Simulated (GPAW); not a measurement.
# BiTe (Fm-3m) in GPAW: a series of runs

Aim: see how the results for BiTe move with the level of theory and the settings. Levels: rSCAN+D3(BJ), vdW-DF2, PBE+D4, PBE. Tasks: relaxation of cell and atoms, electron localisation function, relaxation of the atoms, single point.

Everything below comes from runs of GPAW 26.7.0. Logs are shortened: lines on timing, memory, paths and dates and some standing lists are left out, and cuts for length are marked. The log counts tension as positive stress, the text compression.

**1. Starting point**

The structure is cubic, space group Fm-3m (No. 225). Conventional cell: a = 6.470 Å, b = 6.470 Å, c = 6.470 Å, α = 90.00°, β = 90.00°, γ = 90.00°. Around Bi (site symmetry m-3m) lie 6 Te at 3.23 Å. Around Te (site symmetry m-3m) lie 6 Bi at 3.23 Å.

**2. Relaxation of cell and atoms, rSCAN+D3(BJ)**

Contents of run.py:

```python
from ase import Atoms
from ase.calculators.mixing import SumCalculator
from ase.filters import FrechetCellFilter
from ase.io import write
from ase.optimize import BFGS
from ase.units import Bohr
from dftd3.ase import DFTD3
from gpaw import GPAW, PW
from gpaw.elf import elf_from_dft_calculation

atoms = Atoms(['Bi', 'Te'],
              cell=[[0.0, 3.235, 3.235],
                    [3.235, 0.0, 3.235],
                    [3.235, 3.235, 0.0]],
              scaled_positions=[[0.0, 0.0, 0.0],
                                [0.5, 0.5, 0.5]],
              pbc=True)

calc = GPAW(mode=PW(600),
            xc='MGGA_X_RSCAN+MGGA_C_RSCAN',
            kpts={'size': (5, 5, 5), 'gamma': True},
            occupations={'name': 'fermi-dirac', 'width': 0.05},
            nbands=20,
            convergence={'density': 1e-05, 'energy': 1e-05},
            maxiter=150,
            txt='gpaw.txt')
atoms.calc = SumCalculator([calc, DFTD3(method='rscan', damping='d3bj')])
opt = BFGS(FrechetCellFilter(atoms), trajectory='relax.traj', logfile='-')
done = opt.run(fmax=0.05, steps=100)
calc.write('gs.gpw')
write('result.traj', atoms)
print('Converged:', done)
print('Cell:', atoms.cell.cellpar().round(4))
print('Volume:', round(atoms.get_volume(), 4))
print(atoms.get_scaled_positions().round(5))

# fields on the real-space grid
write('density.cube', atoms, data=calc.get_pseudo_density() * Bohr**3)
write('potential.cube', atoms, data=calc.get_electrostatic_potential())
write('elf.cube', atoms, data=elf_from_dft_calculation(calc).data)
```

Potentials or basis: GPAW PAW data sets (gpaw-data 1.2.1), pw.

The run is started by

```sh
> OMP_NUM_THREADS=1 python run.py
```

gpaw.txt:

```text
__  _  _
 | _ |_)|_||  |
 |__||  | ||/\| - 26.7.0

Input parameters:
  mode=PW(ecut=600.0),
  convergence={'density': 1e-05, 'energy': 1e-05},
  kpts=MonkhorstPack(size=(5, 5, 5), gamma=True),
  maxiter=150,
  nbands=20,
  occupations=Occupations(name='fermi-dirac', width=0.05),
  xc=XC(name='MGGA_X_RSCAN+MGGA_C_RSCAN')

Diagonalizing LCAO Hamiltonian
Converting LCAO to pw mode

                 Te

       Bi

Atoms  # Å, Bohr magnetons
|   | symbol |        x |        y |        z |    initial magnetic moments |
|---|--------|----------|----------|----------|-----------------------------|
| 0 |     Bi | 0.000000 | 0.000000 | 0.000000 | ( 0.0000,  0.0000,  0.0000) |
| 1 |     Te | 3.235000 | 3.235000 | 3.235000 | ( 0.0000,  0.0000,  0.0000) |

Unit cell  # Å
| periodic |        x |        y |        z |  lengths |    angles |
|----------|----------|----------|----------|----------|-----------|
|      yes | 0.000000 | 3.235000 | 3.235000 | 4.574981 | 60.000000 |
|      yes | 3.235000 | 0.000000 | 3.235000 | 4.574981 | 60.000000 |
|      yes | 3.235000 | 3.235000 | 0.000000 | 4.574981 | 60.000000 |

Number of symmetries: 48
Symmetry operations  # r_c * U_cc + t_c -> r_c
|    | kind |            matrix            |
|----|------|------------------------------|
|  0 |  σ   |  1, 0, 0,  1, 0,-1,  1,-1, 0 |
|  1 |  C2  |  1, 0, 0,  1,-1, 0,  1, 0,-1 |
|  2 |  E   |  1, 0, 0,  0, 1, 0,  0, 0, 1 |
|  3 |  σ   |  1, 0, 0,  0, 0, 1,  0, 1, 0 |
|  4 |  C4  |  1, 0,-1,  1, 0, 0,  1,-1, 0 |
|  5 |  S6  |  1, 0,-1,  1,-1, 0,  1, 0, 0 |
|  6 |  σ   |  1, 0,-1,  0, 1,-1,  0, 0,-1 |
|  7 |  C3  |  1, 0,-1,  0, 0,-1,  0, 1,-1 |
|  8 |  S6  |  1,-1, 0,  1, 0, 0,  1, 0,-1 |
|  9 |  C4  |  1,-1, 0,  1, 0,-1,  1, 0, 0 |
| 10 |  C3  |  1,-1, 0,  0,-1, 1,  0,-1, 0 |
| 11 |  σ   |  1,-1, 0,  0,-1, 0,  0,-1, 1 |
| 12 |  σ   |  0, 1, 0,  1, 0, 0,  0, 0, 1 |
| 13 |  C4  |  0, 1, 0,  0, 1,-1, -1, 1, 0 |
| 14 |  C3  |  0, 1, 0,  0, 0, 1,  1, 0, 0 |
| 15 |  S6  |  0, 1, 0, -1, 1, 0,  0, 1,-1 |
| 16 |  C2  |  0, 1,-1,  1, 0,-1,  0, 0,-1 |
| 17 |  σ   |  0, 1,-1,  0, 1, 0, -1, 1, 0 |
| 18 |  S4  |  0, 1,-1,  0, 0,-1,  1, 0,-1 |
| 19 |  C4  |  0, 1,-1, -1, 1, 0,  0, 1, 0 |
| 20 |  C3  |  0, 0, 1,  1, 0, 0,  0, 1, 0 |
| 21 |  σ   |  0, 0, 1,  0, 1, 0,  1, 0, 0 |
| 22 |  S6  |  0, 0, 1,  0,-1, 1, -1, 0, 1 |
| 23 |  C4  |  0, 0, 1, -1, 0, 1,  0,-1, 1 |
| 24 |  S4  |  0, 0,-1,  1, 0,-1,  0, 1,-1 |
| 25 |  C3  |  0, 0,-1,  0, 1,-1,  1, 0,-1 |
| 26 |  C2  |  0, 0,-1,  0,-1, 0, -1, 0, 0 |
| 27 |  S6  |  0, 0,-1, -1, 0, 0,  0,-1, 0 |
| 28 |  S4  |  0,-1, 1,  1,-1, 0,  0,-1, 0 |
| 29 |  C4  |  0,-1, 1,  0, 0, 1, -1, 0, 1 |
| 30 |  C2  |  0,-1, 1,  0,-1, 0,  1,-1, 0 |
| 31 |  σ   |  0,-1, 1, -1, 0, 1,  0, 0, 1 |
| 32 |  C3  |  0,-1, 0,  1,-1, 0,  0,-1, 1 |
| 33 |  S6  |  0,-1, 0,  0, 0,-1, -1, 0, 0 |
[... 177 lines left out ...]
|        ... |               |           |
|          2 |       -17.934 |     2.000 |
|          3 |       -17.934 |     2.000 |
|          4 |       -17.934 |     2.000 |
|          5 |        -7.756 |     2.000 |
|          6 |        -1.872 |     2.000 |
|          7 |         3.530 |     2.000 |
[... 8 lines left out ...]
|         16 |        13.142 |     0.000 |
|         17 |        13.339 |     0.000 |
|        ... |               |           |
|         19 |        13.392 |     0.000 |

No gap
No difference between direct/indirect transitions

Stress tensor  # eV/Ang^3
|         x |         y |         z |
|-----------|-----------|-----------|
| -0.000786 |  0.000000 |  0.000000 |
|  0.000000 | -0.000786 |  0.000000 |
|  0.000000 |  0.000000 | -0.000786 |

Forces  # eV/Ang
|        x |        y |        z |
|----------|----------|----------|
|  0.00000 |  0.00000 |  0.00000 |  # Bi   0
| -0.00000 | -0.00000 | -0.00000 |  # Te   1

Interpolating wave functions to new cell

                 Te

       Bi

Atoms  # Å, Bohr magnetons
|   | symbol |         x |         y |         z |    initial magnetic moments |
|---|--------|-----------|-----------|-----------|-----------------------------|
| 0 |     Bi | -0.000000 | -0.000000 | -0.000000 | ( 0.0000,  0.0000,  0.0000) |
| 1 |     Te |  3.229479 |  3.229479 |  3.229479 | ( 0.0000,  0.0000,  0.0000) |

Unit cell  # Å
| periodic |         x |         y |         z |  lengths |    angles |
|----------|-----------|-----------|-----------|----------|-----------|
|      yes | -0.000000 |  3.229479 |  3.229479 | 4.567174 | 60.000000 |
|      yes |  3.229479 | -0.000000 |  3.229479 | 4.567174 | 60.000000 |
|      yes |  3.229479 |  3.229479 | -0.000000 | 4.567174 | 60.000000 |

Number of symmetries: 48
Symmetry operations  # r_c * U_cc + t_c -> r_c
|    | kind |            matrix            |
|----|------|------------------------------|
|  0 |  σ   |  1, 0, 0,  1, 0,-1,  1,-1, 0 |
|  1 |  C2  |  1, 0, 0,  1,-1, 0,  1, 0,-1 |
|  2 |  E   |  1, 0, 0,  0, 1, 0,  0, 0, 1 |
|  3 |  σ   |  1, 0, 0,  0, 0, 1,  0, 1, 0 |
|  4 |  C4  |  1, 0,-1,  1, 0, 0,  1,-1, 0 |
|  5 |  S6  |  1, 0,-1,  1,-1, 0,  1, 0, 0 |
|  6 |  σ   |  1, 0,-1,  0, 1,-1,  0, 0,-1 |
|  7 |  C3  |  1, 0,-1,  0, 0,-1,  0, 1,-1 |
|  8 |  S6  |  1,-1, 0,  1, 0, 0,  1, 0,-1 |
|  9 |  C4  |  1,-1, 0,  1, 0,-1,  1, 0, 0 |
| 10 |  C3  |  1,-1, 0,  0,-1, 1,  0,-1, 0 |
| 11 |  σ   |  1,-1, 0,  0,-1, 0,  0,-1, 1 |
| 12 |  σ   |  0, 1, 0,  1, 0, 0,  0, 0, 1 |
| 13 |  C4  |  0, 1, 0,  0, 1,-1, -1, 1, 0 |
| 14 |  C3  |  0, 1, 0,  0, 0, 1,  1, 0, 0 |
| 15 |  S6  |  0, 1, 0, -1, 1, 0,  0, 1,-1 |
| 16 |  C2  |  0, 1,-1,  1, 0,-1,  0, 0,-1 |
| 17 |  σ   |  0, 1,-1,  0, 1, 0, -1, 1, 0 |
| 18 |  S4  |  0, 1,-1,  0, 0,-1,  1, 0,-1 |
| 19 |  C4  |  0, 1,-1, -1, 1, 0,  0, 1, 0 |
| 20 |  C3  |  0, 0, 1,  1, 0, 0,  0, 1, 0 |
| 21 |  σ   |  0, 0, 1,  0, 1, 0,  1, 0, 0 |
| 22 |  S6  |  0, 0, 1,  0,-1, 1, -1, 0, 1 |
| 23 |  C4  |  0, 0, 1, -1, 0, 1,  0,-1, 1 |
| 24 |  S4  |  0, 0,-1,  1, 0,-1,  0, 1,-1 |
| 25 |  C3  |  0, 0,-1,  0, 1,-1,  1, 0,-1 |
| 26 |  C2  |  0, 0,-1,  0,-1, 0, -1, 0, 0 |
| 27 |  S6  |  0, 0,-1, -1, 0, 0,  0,-1, 0 |
| 28 |  S4  |  0,-1, 1,  1,-1, 0,  0,-1, 0 |
| 29 |  C4  |  0,-1, 1,  0, 0, 1, -1, 0, 1 |
| 30 |  C2  |  0,-1, 1,  0,-1, 0,  1,-1, 0 |
| 31 |  σ   |  0,-1, 1, -1, 0, 1,  0, 0, 1 |
| 32 |  C3  |  0,-1, 0,  1,-1, 0,  0,-1, 1 |
| 33 |  S6  |  0,-1, 0,  0, 0,-1, -1, 0, 0 |
[... 179 lines left out ...]
|        ... |               |           |
|          2 |       -17.874 |     2.000 |
|          3 |       -17.874 |     2.000 |
|          4 |       -17.874 |     2.000 |
|          5 |        -7.731 |     2.000 |
|          6 |        -1.789 |     2.000 |
|          7 |         3.577 |     2.000 |
[... 8 lines left out ...]
|         16 |        13.231 |     0.000 |
|         17 |        13.405 |     0.000 |
|        ... |               |           |
|         19 |        13.443 |     0.000 |

No gap
No difference between direct/indirect transitions

Stress tensor  # eV/Ang^3
|         x |         y |         z |
|-----------|-----------|-----------|
| -0.002475 | -0.000000 |  0.000000 |
| -0.000000 | -0.002475 |  0.000000 |
|  0.000000 |  0.000000 | -0.002475 |

Forces  # eV/Ang
|        x |        y |        z |
|----------|----------|----------|
| -0.00000 |  0.00000 |  0.00000 |  # Bi   0
|  0.00000 | -0.00000 | -0.00000 |  # Te   1

Interpolating wave functions to new cell

                 Te

       Bi

Atoms  # Å, Bohr magnetons
|   | symbol |        x |         y |         z |    initial magnetic moments |
|---|--------|----------|-----------|-----------|-----------------------------|
| 0 |     Bi | 0.000000 | -0.000000 | -0.000000 | ( 0.0000,  0.0000,  0.0000) |
| 1 |     Te | 3.211219 |  3.211219 |  3.211219 | ( 0.0000,  0.0000,  0.0000) |

Unit cell  # Å
| periodic |        x |         y |         z |  lengths |    angles |
|----------|----------|-----------|-----------|----------|-----------|
|      yes | 0.000000 |  3.211219 |  3.211219 | 4.541350 | 60.000000 |
|      yes | 3.211219 | -0.000000 |  3.211219 | 4.541350 | 60.000000 |
|      yes | 3.211219 |  3.211219 | -0.000000 | 4.541350 | 60.000000 |

Number of symmetries: 48
Symmetry operations  # r_c * U_cc + t_c -> r_c
|    | kind |            matrix            |
|----|------|------------------------------|
|  0 |  σ   |  1, 0, 0,  1, 0,-1,  1,-1, 0 |
|  1 |  C2  |  1, 0, 0,  1,-1, 0,  1, 0,-1 |
|  2 |  E   |  1, 0, 0,  0, 1, 0,  0, 0, 1 |
|  3 |  σ   |  1, 0, 0,  0, 0, 1,  0, 1, 0 |
|  4 |  C4  |  1, 0,-1,  1, 0, 0,  1,-1, 0 |
|  5 |  S6  |  1, 0,-1,  1,-1, 0,  1, 0, 0 |
|  6 |  σ   |  1, 0,-1,  0, 1,-1,  0, 0,-1 |
|  7 |  C3  |  1, 0,-1,  0, 0,-1,  0, 1,-1 |
|  8 |  S6  |  1,-1, 0,  1, 0, 0,  1, 0,-1 |
|  9 |  C4  |  1,-1, 0,  1, 0,-1,  1, 0, 0 |
| 10 |  C3  |  1,-1, 0,  0,-1, 1,  0,-1, 0 |
| 11 |  σ   |  1,-1, 0,  0,-1, 0,  0,-1, 1 |
| 12 |  σ   |  0, 1, 0,  1, 0, 0,  0, 0, 1 |
| 13 |  C4  |  0, 1, 0,  0, 1,-1, -1, 1, 0 |
| 14 |  C3  |  0, 1, 0,  0, 0, 1,  1, 0, 0 |
| 15 |  S6  |  0, 1, 0, -1, 1, 0,  0, 1,-1 |
| 16 |  C2  |  0, 1,-1,  1, 0,-1,  0, 0,-1 |
| 17 |  σ   |  0, 1,-1,  0, 1, 0, -1, 1, 0 |
| 18 |  S4  |  0, 1,-1,  0, 0,-1,  1, 0,-1 |
| 19 |  C4  |  0, 1,-1, -1, 1, 0,  0, 1, 0 |
| 20 |  C3  |  0, 0, 1,  1, 0, 0,  0, 1, 0 |
| 21 |  σ   |  0, 0, 1,  0, 1, 0,  1, 0, 0 |
| 22 |  S6  |  0, 0, 1,  0,-1, 1, -1, 0, 1 |
| 23 |  C4  |  0, 0, 1, -1, 0, 1,  0,-1, 1 |
| 24 |  S4  |  0, 0,-1,  1, 0,-1,  0, 1,-1 |
| 25 |  C3  |  0, 0,-1,  0, 1,-1,  1, 0,-1 |
| 26 |  C2  |  0, 0,-1,  0,-1, 0, -1, 0, 0 |
| 27 |  S6  |  0, 0,-1, -1, 0, 0,  0,-1, 0 |
| 28 |  S4  |  0,-1, 1,  1,-1, 0,  0,-1, 0 |
| 29 |  C4  |  0,-1, 1,  0, 0, 1, -1, 0, 1 |
| 30 |  C2  |  0,-1, 1,  0,-1, 0,  1,-1, 0 |
| 31 |  σ   |  0,-1, 1, -1, 0, 1,  0, 0, 1 |
| 32 |  C3  |  0,-1, 0,  1,-1, 0,  0,-1, 1 |
| 33 |  S6  |  0,-1, 0,  0, 0,-1, -1, 0, 0 |
[... 180 lines left out ...]
|        ... |               |           |
|          2 |       -17.674 |     2.000 |
|          3 |       -17.674 |     2.000 |
|          4 |       -17.674 |     2.000 |
|          5 |        -7.650 |     2.000 |
|          6 |        -1.511 |     2.000 |
|          7 |         3.736 |     2.000 |
[... 8 lines left out ...]
|         16 |        13.532 |     0.000 |
|         17 |        13.612 |     0.000 |
|        ... |               |           |
|         19 |        13.627 |     0.000 |

No gap
No difference between direct/indirect transitions

Stress tensor  # eV/Ang^3
|         x |         y |         z |
|-----------|-----------|-----------|
| -0.008371 |  0.000000 |  0.000000 |
|  0.000000 | -0.008371 |  0.000000 |
|  0.000000 |  0.000000 | -0.008371 |

Forces  # eV/Ang
|        x |        y |       z |
|----------|----------|---------|
|  0.00000 |  0.00000 | 0.00000 |  # Bi   0
| -0.00000 | -0.00000 | 0.00000 |  # Te   1

# Writing to gs.gpw (mode='')
```

Wall time 2.4 min (1 thread of Arm Neoverse V1, shared host); peak memory 0.66 GiB.

Results:

```
Free energy                            : -106.6246 eV
Relaxed volume                         : 33.11 Å³/atom
Relaxed cell                           : a = 4.541 Å, b = 4.541 Å, c = 4.541 Å, α = 60.00°, β = 60.00°, γ = 60.00°
Space group after relaxing (to 0.05 Å) : Fm-3m (No. 225)
Energy gained by relaxing              : 2.5 meV/atom
Ionic steps                            : 3
Pressure after relaxing                : 0.0 GPa
Band gap on the k mesh                 : none (metal or under the smearing width)
Dispersion energy per atom             : -0.271 eV
```

Step by step:
```
step  energy change (eV)  largest force (eV/Å)  pressure (GPa)  volume (Å³)
   1              0.0000                0.0000           -1.13        67.71
   2             -0.0021                0.0000           -0.87        67.36
   3             -0.0050                0.0000            0.03        66.23
```

Final structure:
```yaml
crystal:
  lattice:
    - [0.00000, 3.21122, 3.21122]
    - [3.21122, 0.00000, 3.21122]
    - [3.21122, 3.21122, 0.00000]
  atoms:
    - { symbol: Bi, position: [0.00000, 0.00000, 0.00000] }
    - { symbol: Te, position: [0.50000, 0.50000, 0.50000] }
```

Caveat: the real-space grid changes only in steps as the cell moves; the PAW data sets were made with another functional, which shifts forces and pressure a little; spin-orbit coupling is left out, which moves the levels of the heavy elements; pairwise dispersion overbinds metals, which lowers pressure and volume.

**3. Electron localisation function, vdW-DF2 (cell strained at random at fixed volume)**

Contents of run.py:

```python
from ase import Atoms
from ase.dft.bandgap import bandgap
from ase.io import write
from ase.units import Bohr
from gpaw import GPAW, PW
from gpaw.elf import elf_from_dft_calculation

atoms = Atoms(['Bi', 'Te'],
              cell=[[-0.08663, 3.315369, 3.239275],
                    [3.098587, 0.000058, 3.152587],
                    [3.164195, 3.29429, -0.065551]],
              scaled_positions=[[0.0, 0.0, 0.0],
                                [0.5, 0.5, 0.5]],
              pbc=True)

calc = GPAW(mode=PW(600),
            xc={'name': 'vdW-DF2', 'backend': 'libvdwxc'},
            kpts={'size': (6, 6, 6), 'gamma': True},
            occupations={'name': 'methfessel-paxton', 'order': 0, 'width': 0.05},
            setups={'Te': '16'},
            nbands=-10,
            convergence={'density': 1e-05, 'energy': 1e-05},
            maxiter=80,
            txt='gpaw.txt')
atoms.calc = calc
energy = atoms.get_potential_energy()
forces = atoms.get_forces()
calc.write('gs.gpw')
write('result.traj', atoms)
print(f'Energy: {energy:.6f} eV')
print('Forces (eV/A):')
print(forces.round(4))
print('Fermi level:', round(calc.get_fermi_level(), 4), 'eV')
print(f'Gap: {bandgap(calc)[0]:.4f} eV, direct: {bandgap(calc, direct=True)[0]:.4f} eV')

# fields on the real-space grid
write('density.cube', atoms, data=calc.get_pseudo_density() * Bohr**3)
write('potential.cube', atoms, data=calc.get_electrostatic_potential())
write('elf.cube', atoms, data=elf_from_dft_calculation(calc).data)
```

Potentials or basis: GPAW PAW data sets (gpaw-data 1.2.1), other valence, pw.

The run is started by

```sh
> OMP_NUM_THREADS=1 python run.py
```

gpaw.txt:

```text
__  _  _
 | _ |_)|_||  |
 |__||  | ||/\| - 26.7.0

Input parameters:
  mode=PW(ecut=600.0),
  convergence={'density': 1e-05, 'energy': 1e-05},
  kpts=MonkhorstPack(size=(6, 6, 6), gamma=True),
  maxiter=80,
  nbands=-10,
  occupations=Occupations(name='methfessel-paxton', order=0, width=0.05),
  setups={'Te': '16'},
  xc=XC(name='vdW-DF2', backend='libvdwxc')

Diagonalizing LCAO Hamiltonian
Converting LCAO to pw mode

                Te

       Bi

Atoms  # Å, Bohr magnetons
|   | symbol |        x |        y |        z |    initial magnetic moments |
|---|--------|----------|----------|----------|-----------------------------|
| 0 |     Bi | 0.000000 | 0.000000 | 0.000000 | ( 0.0000,  0.0000,  0.0000) |
| 1 |     Te | 3.088076 | 3.304858 | 3.163155 | ( 0.0000,  0.0000,  0.0000) |

Unit cell  # Å
| periodic |         x |        y |         z |  lengths |    angles |
|----------|-----------|----------|-----------|----------|-----------|
|      yes | -0.086630 | 3.315369 |  3.239275 | 4.635955 | 61.620772 |
|      yes |  3.098587 | 0.000058 |  3.152587 | 4.420412 | 60.479099 |
|      yes |  3.164195 | 3.294290 | -0.065551 | 4.568235 | 60.972072 |

Number of symmetries: 2
Symmetry operations  # r_c * U_cc + t_c -> r_c
|   | kind |            matrix            |
|---|------|------------------------------|
| 0 |  E   |  1, 0, 0,  0, 1, 0,  0, 0, 1 |
| 1 |  i   | -1, 0, 0,  0,-1, 0,  0, 0,-1 |

BZ-sampling:
  Number of BZ points: 216
  Number of IBZ points: 112

  Monkhorst-Pack size: [6, 6, 6]
  Monkhorst-Pack shift: [0.08333333333333333, 0.08333333333333333, 0.08333333333333333]

K-points  # in reciprocal-cell coordinates
[... 108 lines left out ...]
poisson solver:
  ecut: 4800.0  # eV

xc functional:
  name: vdW-DF2 with libvdwxc
  Mode: serial
  Semilocal: GGA_X_RPW86+LDA_C_PW with 2 nearest neighbor stencil
  Local blocksize: 54 x 50 x 54
  PAW datasets: PBE

convergence criteria:
- Maximum integral of absolute [dens]ity change: 1e-05 electrons / valence electron
- Maximum [total energy] change in last 3 cyles: 1e-05 eV / valence electron
- Maximum integral of absolute [eigenst]ate change: 4e-08 eV^2 / valence electron
maximum number of iterations: 80

SCF iterations
|iter     | |      energy | eigst |  dens |
|---------|-|-------------|-------|-------|
|iter:   1| | -298.799338 | -0.56 |       |
|iter:   2| | -298.796463 | -2.55 | -1.66 |
|iter:   3| | -298.793526 | -2.71 | -1.71 |
|iter:   4| | -298.797723 | -3.37 | -2.21 |
|iter:   5| | -298.799140 | -4.13 | -2.56 |
|iter:   6| | -298.799175 | -5.50 | -3.24 |
|iter:   7| | -298.799179c| -6.72 | -4.01 |
|iter:   8| | -298.799181c| -7.32 | -4.39 |
|iter:   9| | -298.799181c| -8.16c| -5.05c|

Converged in 9 steps
Energy contributions relative to reference atoms: (reference = -769639.066390)

Energy contributions:
  Kinetic:          20.383647
  Coulomb:         -18.039843
  Zero:             -2.256740
  External:          0.000000
  Xc:             -298.885508
  Entropy:          -0.001474
  Spinorbit:         0.000000
  ----------------------------
  Free energy:    -298.799918
  Extrapolated:   -298.799181

dipole moment: (-23.884118, -25.560780, -24.464806)  # |e|*Ang

Fermi level: 6.538
Eigenvalues  # (at kpt = [0.000, 0.000, 0.000])
| band index |      eig [eV] | occ [0-2] |
|------------|---------------|-----------|
|          0 |       -30.937 |     2.000 |
|        ... |               |           |
|          7 |       -16.972 |     2.000 |
|          8 |       -16.958 |     2.000 |
|          9 |       -16.946 |     2.000 |
|         10 |        -6.866 |     2.000 |
|         11 |        -1.510 |     2.000 |
|         12 |         3.667 |     2.000 |
[... 8 lines left out ...]
|         21 |        12.691 |     0.000 |
|         22 |        13.263 |     0.000 |
|        ... |               |           |
|         24 |        13.681 |     0.000 |

No gap
No difference between direct/indirect transitions

Forces  # eV/Ang
|       x |       y |       z |
|---------|---------|---------|
| 0.00000 | 0.00000 | 0.00000 |  # Bi   0
| 0.00000 | 0.00000 | 0.00000 |  # Te   1

# Writing to gs.gpw (mode='')
```

stdout:

```text
Energy: -298.799181 eV
Forces (eV/A):
[[0. 0. 0.]
 [0. 0. 0.]]
Fermi level: 6.5378 eV
Gap: 0.0000 eV, direct: 0.0000 eV
```

Run time: 1.9 min. Hardware: 1 thread of Arm Neoverse V1, shared host; peak memory 0.34 GiB.

What came out:

| Quantity | Value |
| --- | --- |
| Free energy | -298.7999 eV |
| Band gap on the k mesh | none (metal or under the smearing width) |

Caveat: the PAW data sets were made with another functional, which shifts forces and pressure a little; spin-orbit coupling is left out, which moves the levels of the heavy elements.

(Part 1 of 2 ends here.)
